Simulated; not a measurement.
# Cu interstitial in SnO2

A defect calculation: Cu interstitial in SnO2, supercell of 24 sites, in the charges +1, 0.

Computed with an electronic-structure code (DFT PBE, scalar-relativistic, plane waves, PAW, unless a step's input says otherwise).

3 further runs of the same task are left out: 3 set aside as unsound or not needed.

### 1 The structure to begin with

The structure is tetragonal, space group P4_2/mnm (No. 136). Conventional cell: a = 4.827 Å, b = 4.827 Å, c = 3.238 Å, α = 90.00°, β = 90.00°, γ = 90.00°. Around Sn (site symmetry mmm) lie 6 O at 2.09 Å. O (site symmetry m2m) has 3 Sn at 2.09 Å in its first shell of neighbours.

As a file:

```
Sn O
1.0
     4.82652    0.00000    0.00000
     0.00000    4.82837    0.00000
     0.00000    0.00000    3.23817
Sn O
2 4
Direct
  0.50000 0.50000 0.50000
  0.00000 0.00000 0.00000
  0.30650 0.30666 0.00000
  0.80650 0.19334 0.50000
  0.19350 0.80666 0.50000
  0.69350 0.69334 0.00000
```

It goes back to an entry of the Materials Project, which need not be the stable form.

This cell was relaxed beforehand with the same method: volume 12.58 Å³/atom, gap on the mesh 0.68 eV.

The host's static dielectric tensor, from an earlier linear-response run, has a mean of 12.98.

The perfect supercell (rows -1 -1 0; -1 1 0; 1 0 -2 in vectors of this cell) comes from an earlier run at this level (24 atoms, E(σ→0) -57271.8730 eV, gap 0.68 eV on its own mesh).

### 2 Setting up the defect

The extra atom is put at (0.688, 0.188, 0.875) of the supercell, the middle of a void of radius 1.93 Å. A small random displacement (spread 0.06 Å) lets the symmetry of the site break. Its neighbours are 4 O at 1.93 Å.

### 3 Charge state 0

input.yaml

```yaml
crystal:
  lattice:
    - [-4.8265175878, -4.8283675482, 0.0]
    - [-4.8265175878, 4.8283675482, 0.0]
    - [4.8265175878, 0.0, -6.4763333621]
  atoms:
    - { symbol: Sn, position: [0.125, 0.625, 0.25] }
    - { symbol: Sn, position: [0.875, 0.375, 0.75] }
    - { symbol: Sn, position: [0.625, 0.125, 0.25] }
    - { symbol: Sn, position: [0.375, 0.875, 0.75] }
    - { symbol: Sn, position: [0.75, 0.75, 0.5] }
    - { symbol: Sn, position: [0.5, 0.5, 0.0] }
    - { symbol: Sn, position: [0.25, 0.25, 0.5] }
    - { symbol: Sn, position: [0.0, 0.0, 0.0] }
    - { symbol: O, position: [0.4434210617, 0.7500826906, 0.5] }
    - { symbol: O, position: [0.1934210617, 0.5000826906, 0.0] }
    - { symbol: O, position: [0.9434210617, 0.2500826906, 0.5] }
    - { symbol: O, position: [0.6793048805, -0.0052671348, 0.0024476345] }
    - { symbol: O, position: [0.1250826906, 0.3184210617, 0.25] }
    - { symbol: O, position: [0.8622405046, 0.0650998909, 0.7375223733] }
    - { symbol: O, position: [0.6250826906, 0.8184210617, 0.25] }
    - { symbol: O, position: [0.3750826906, 0.5684210617, 0.75] }
    - { symbol: O, position: [0.1249173094, 0.9315789383, 0.25] }
    - { symbol: O, position: [0.8749173094, 0.6815789383, 0.75] }
    - { symbol: O, position: [0.6249173094, 0.4315789383, 0.25] }
    - { symbol: O, position: [0.375111462, 0.1668209446, 0.7438374426] }
    - { symbol: O, position: [0.0565789383, 0.7499173094, 0.5] }
    - { symbol: O, position: [0.8092515037, 0.493839346, -0.0134424777] }
    - { symbol: O, position: [0.5565789383, 0.2499173094, 0.5] }
    - { symbol: O, position: [0.3065789383, 0.9999173094, 0.0] }
    - { symbol: Cu, position: [0.7018502205, 0.2146421097, 0.8889102914], spin: 2.0 }
  host:
    lattice:
      - [4.8265175878, 0.0, 0.0]
      - [0.0, 4.8283675482, 0.0]
      - [0.0, 0.0, 3.2381666811]
    atoms:
      - { symbol: Sn, position: [0.5, 0.5, 0.5] }
      - { symbol: Sn, position: [0.0, 0.0, 0.0] }
      - { symbol: O, position: [0.3064962477, 0.3066616288, 0.0] }
      - { symbol: O, position: [0.8064962477, 0.1933383712, 0.5] }
      - { symbol: O, position: [0.1935037523, 0.8066616288, 0.5] }
      - { symbol: O, position: [0.6935037523, 0.6933383712, 0.0] }
basis:
  ecutwfc: 420
  xc_grid: 2
kpoints:
  mp_grid: { grid: [3, 3, 3], shift: [0.0, 0.0, 0.0] }
hamiltonian:
  xc: pbe
scf:
  occupations: { method: gaussian, width: 0.01 }
output:
  forces: true
  stress: false
  eigenvalues: true
  populations: true
  charged_corrections:
    defect_position: [0.6875, 0.1875, 0.875]
    epsilon: [[14.0283, 0.0, 0.0], [0.0, 14.0284, 0.0], [0.0, 0.0, 10.8953]]
  write_density: true
  write_potential: true
  elf: true
  volumetric_format: npy
magnetization:
  spin_polarized: true
relax:
  adjacent_minimum: "off"
  f_tol: 0.025
  max_steps: 45
```

On the command line:

```console
$ dft run input.yaml --threads 4 --pin off --max-ram 10240MiB --backend cpu --events-out ev --progress --plain --runs-dir out
```

What it wrote, cut to the lines that bear on the results:

```text
Warning: RAYON_NUM_THREADS=4 ignored (pool sized by the plan → 4); use --threads N
[...]
Pseudopotentials: kind: paw
Pseudopotential: Sn, paw, valence charge 14, recommended cutoff 420 eV (normal), Sn.paw
Pseudopotential: O, paw, valence charge 6, recommended cutoff 420 eV (normal), O.paw
Pseudopotential: Cu, paw, valence charge 19, recommended cutoff 420 eV (normal), Cu.paw
Functional definition: PBE
[...]
Crystal: 25 atoms, lattice volume = 301.852 Å³
Basis set: ecut = 420 eV, 5921 PW (Γ), exchange–correlation on 96×96×108 points (8 copies of the dense FFT grid, shifted against one another)
Bands: 140, of which v1, the nominal top of the filled ones, is band 114 counted from 1 (113 counted from 0)
Symmetry: 1 space group operations
Space group: P1 (ITA 1), of the structure as read, at distance tolerance 6.7e-5 Å
[...]
spin-set hold released at iteration 7 (site moments contracting): the magnetisation degrees of freedom join the quasi-Newton model from the next iteration; the mixer history was flushed
[...]
WARN: the starting moments were not kept: the SCF closed with an absolute magnetisation of 3.6e-4 μB, where they sum to 2 μB in size (1 site). That is at most 0.1 of that sum. Measured as dr2_m measures the in/out step, that magnetisation stands 8.1e-9 eV from none, at or under the [...]
relax step   1: F+E_penalty+E_count = -63892.57260976 eV  Δ(F+E_penalty+E_count) = +0.000e0 eV  max|allowed force component| = 3.832e0 eV/Å  Δτ_max = 0.0000 Å  (14 SCF iters, dr2 threshold 1.56e-5 eV, accepted)
[...]
Starting moments: Σ|m| = 2 μB on 1 of 25 sites; this step starts from the density that it was given
[...]
SCF iter   1: F=—  HF=-63893.894761 eV  |F-HF|=—  |Δ(HF+E_count)|=         —  Δρ=8.57e-3 (↑8.56e-3 ↓8.57e-3)  dr2=3.77e-1  dr2_m=2.15e-2  M=0.000 μB ∫|m|=0.005 μB  β_m=0.30  ethr=1.56e-4  ⟨swp⟩=1.1  Hψ=14670  notcnv=0  defer=548
[...]
```

### 4 More of the same log: Cu interstitial, charge +0, atoms relaxed at the host's cell

The log, continued, cut to the lines that bear on the results:

```text
spin=Collinear: Resta preconditioning applied to the charge; magnetization (m = ρ↑ − ρ↓) channel mixes plain (no charge-response kernel on spin).
SCF iter   2: F=—  HF=-63893.809429 eV  |F-HF|=—  |Δ(HF+E_count)|=   8.53e-2  Δρ=5.54e-3 (↑5.54e-3 ↓5.52e-3)  dr2=1.45e-1  dr2_m=1.06e-2  M=0.000 μB ∫|m|=0.004 μB  β_m=0.50  ethr=1.56e-4  ⟨swp⟩=2.0  Hψ=3898  notcnv=0  defer=548
[...]
  atom   2  Sn    -0.00177925     0.00070888     0.00167037
  atom   3  Sn    -0.00409757     0.00113927    -0.00088947
  atom   4  Sn     0.00119765     0.00207772     0.00087476
  atom   5  Sn     0.00027163    -0.00176338     0.00250848
  atom   6  Sn     0.00208030    -0.00152116    -0.00331207
  atom   7  Sn     0.00020646     0.00151464     0.00337606
  atom   8  Sn    -0.00069778     0.00161862    -0.00508425
[...]
--- Band table (eV; the first three rows and the last of 28) ---
```

### 5 The log goes on: Cu interstitial, charge +0, atoms relaxed at the host's cell

Output, continued:

```text
[... 4 lines left out ...]
--- Relaxed structure (5 steps of the walk, 5 accepted, 0 SCFs on fresh bases) ---
  F+E_penalty+E_count = -63894.12962212 eV   max|allowed force component| = 5.084e-3 eV/Å
  atoms:
    - { symbol: Sn, position: [0.12556846642769776, 0.6225956166712865, 0.2512530902222511] }
    - { symbol: Sn, position: [0.8851351047531584, 0.38258095285060945, 0.7427132272034463] }
    - { symbol: Sn, position: [0.6255097749436721, 0.12908749331029717, 0.25124630665685027] }
    - { symbol: Sn, position: [0.35747548012827735, 0.8605370678083859, 0.7426961714899436] }
    - { symbol: Sn, position: [0.7453696583519434, 0.7489743762804197, 0.4974654462962239] }
    - { symbol: Sn, position: [0.4916851328888285, 0.5169831401704538, 0.005874858920256464] }
    - { symbol: Sn, position: [0.2519494165035929, 0.24893099878415204, 0.49745114778301164] }
    - { symbol: Sn, position: [0.014038949508520839, -0.010666379835459268, 0.005852177386996227] }
    - { symbol: O, position: [0.4427977559583922, 0.7471804512408348, 0.5026157190638252] }
    - { symbol: O, position: [0.19029786397126328, 0.5059550489939344, 0.000795717141922425] }
    - { symbol: O, position: [0.9453414583882127, 0.25275106637649863, 0.49310941881871917] }
    - { symbol: O, position: [0.6958447889958868, -0.01728392540375013, 0.0012722357940676446] }
    - { symbol: O, position: [0.12656752463396337, 0.31482097187232866, 0.24610466994759986] }
    - { symbol: O, position: [0.8910539260499678, 0.06916372102891422, 0.7473094766416735] }
    - { symbol: O, position: [0.6208740543411169, 0.8268167883648058, 0.2554591553096513] }
    - { symbol: O, position: [0.3675978076630367, 0.5642113949409115, 0.7478806578381714] }
    - { symbol: O, position: [0.13445216633639012, 0.9290804032652205, 0.2554427128704716] }
    - { symbol: O, position: [0.880213670771419, 0.684104104073944, 0.7478700316970612] }
    - { symbol: O, position: [0.619359224395005, 0.4317271377622362, 0.24612158664712822] }
    - { symbol: O, position: [0.3559499825797506, 0.17853509625536446, 0.7472147088683194] }
    - { symbol: O, position: [0.04762552460756689, 0.7408245461130637, 0.4931152094919234] }
    - { symbol: O, position: [0.805297967524656, 0.5190043642992114, 0.001240266413576868] }
    - { symbol: O, position: [0.5597047437329268, 0.25587141822724646, 0.5026583027225353] }
    - { symbol: O, position: [0.3103584700031492, 0.9952098845863964, 0.0007709587097648179] }
    - { symbol: Cu, position: [0.6876896578416056, 0.18813941836269407, 0.8757420101646091] }
--- Löwdin populations: 25 sites ---
  site symbol       q [e]    m [muB]
     0     Sn     12.3218     0.0000
     1     Sn     12.3711     0.0000
     2     Sn     12.3218    -0.0000
     3     Sn     12.3713    -0.0000
     4     Sn     12.3216    -0.0000
     5     Sn     12.3722     0.0000
     6     Sn     12.3216     0.0000
     7     Sn     12.3720    -0.0000
     8      O      6.8019    -0.0000
     9      O      6.7966    -0.0000
    10      O      6.7990    -0.0000
    11      O      6.8116     0.0000
    12      O      6.8020    -0.0000
    13      O      6.8123    -0.0000
    14      O      6.7990    -0.0000
    15      O      6.7966     0.0000
    16      O      6.7990    -0.0000
    17      O      6.7966    -0.0000
    18      O      6.8020    -0.0000
    19      O      6.8123    -0.0000
    20      O      6.7990    -0.0000
    21      O      6.8116     0.0000
    22      O      6.8019     0.0000
    23      O      6.7966    -0.0000
    24     Cu     18.2528    -0.0000
  spilling = 0.005003 (of n_electrons = 227.000000)
```

Run time: 6.6 min. Hardware: 4 threads of Arm Neoverse V2, shared host; peak memory 1.7 GiB.

Relaxation path:

| step | energy from step 1 (eV/cell) | largest force component (eV/Å) |
| --- | --- | --- |
| 1 | 0.0000 | 3.8319 |
| 2 | -1.1934 | 2.0583 |
| 3 | -1.5431 | 0.1184 |
| 4 | -1.5560 | 0.0574 |
| 5 | -1.5570 | 0.0051 |

Step 1 is the start.

The largest move, 0.18 Å, is shared by several atoms, O14 among them.

The maps below use the cell's axes, with the origin moved to put the defect at the centre.

Density in a lattice plane of the grid's cell (edges 6.83 and 8.08 Å, at 0.493 of the third edge), which holds O and Cu.

Ten even steps from '0' (0.03 e/Å³) to '9' (47.40 e/Å³):
```
00000000010000000000
00000000120000000000
00000000100000000000
00000000000000000000
00000000000000000000
00000000000000000000
00000000000000000000
00000000000000000000
00000000015200000000
00000000079200000000
00000000032000000000
00011000000000000000
00010000000000000000
00000000000000000000
00000000000000000000
00000000000000000000
00000000000000000000
11000000000000000000
00000000000000000000
00000000000000000000
```
Columns run along the first of these edges and rows up along the second, over one cell in 20 and 20 even steps from the bottom left corner. Atoms in the plane (fractional): O at (0.16, 0.38), Cu at (0.49, 0.51).

ELF in the same plane.

Ten even steps from ' ' (0.01) to '@' (0.84):
```
....    ..::::::..    ::::--::    ......
--..      ..::..    ..::..      ..::----
==..      ..::..  ..::....      --++****
--    ..::..::::::::......    ..++****++
..  ::==--..........::::::    ::--====--
  ..==++--..      ..::::........::::....
  ::==--..        ....................  
  ....        ......::::::::::......    
        ........::==##++::..::----::    
    --**##**::..--%%@@==..::++####==..  
  ++@@@@%%@@==..--++==....**%%@@%%++..  
==@@@@++##@@==..::::....==%%%%%%**::    
##@@%%**@@%%--........::==****++::    ..
**@@@@@@%%==..      ....::::::..      ..
::======::..  ..--::............::::    
::::::::....++%%%%##--..  ::++##%%**::..
::....::..++@@@@@@%%--  ..**@@@@@@##::::
    ..::--%%@@@@@@##::..==@@@@@@@@**::::
  ..::..==%%@@@@##::..::++@@@@@@##::::::
::::....--**##==::::::::--##%%**::....::
```
Columns run along the first of these edges and rows up along the second, over one cell in 20 and 20 even steps from the bottom left corner. Atoms in the plane (fractional): O at (0.16, 0.38), Cu at (0.49, 0.51).

Both are smooth fields of the valence electrons: close to the nuclei they are not physical.

Outside the cores ELF peaks at 0.86 beside O, off the lines to its neighbours, 0.6 Å from O; 0.83 in the shell around O, 0.6 Å from O.

(Part 1 of 4 ends here.)
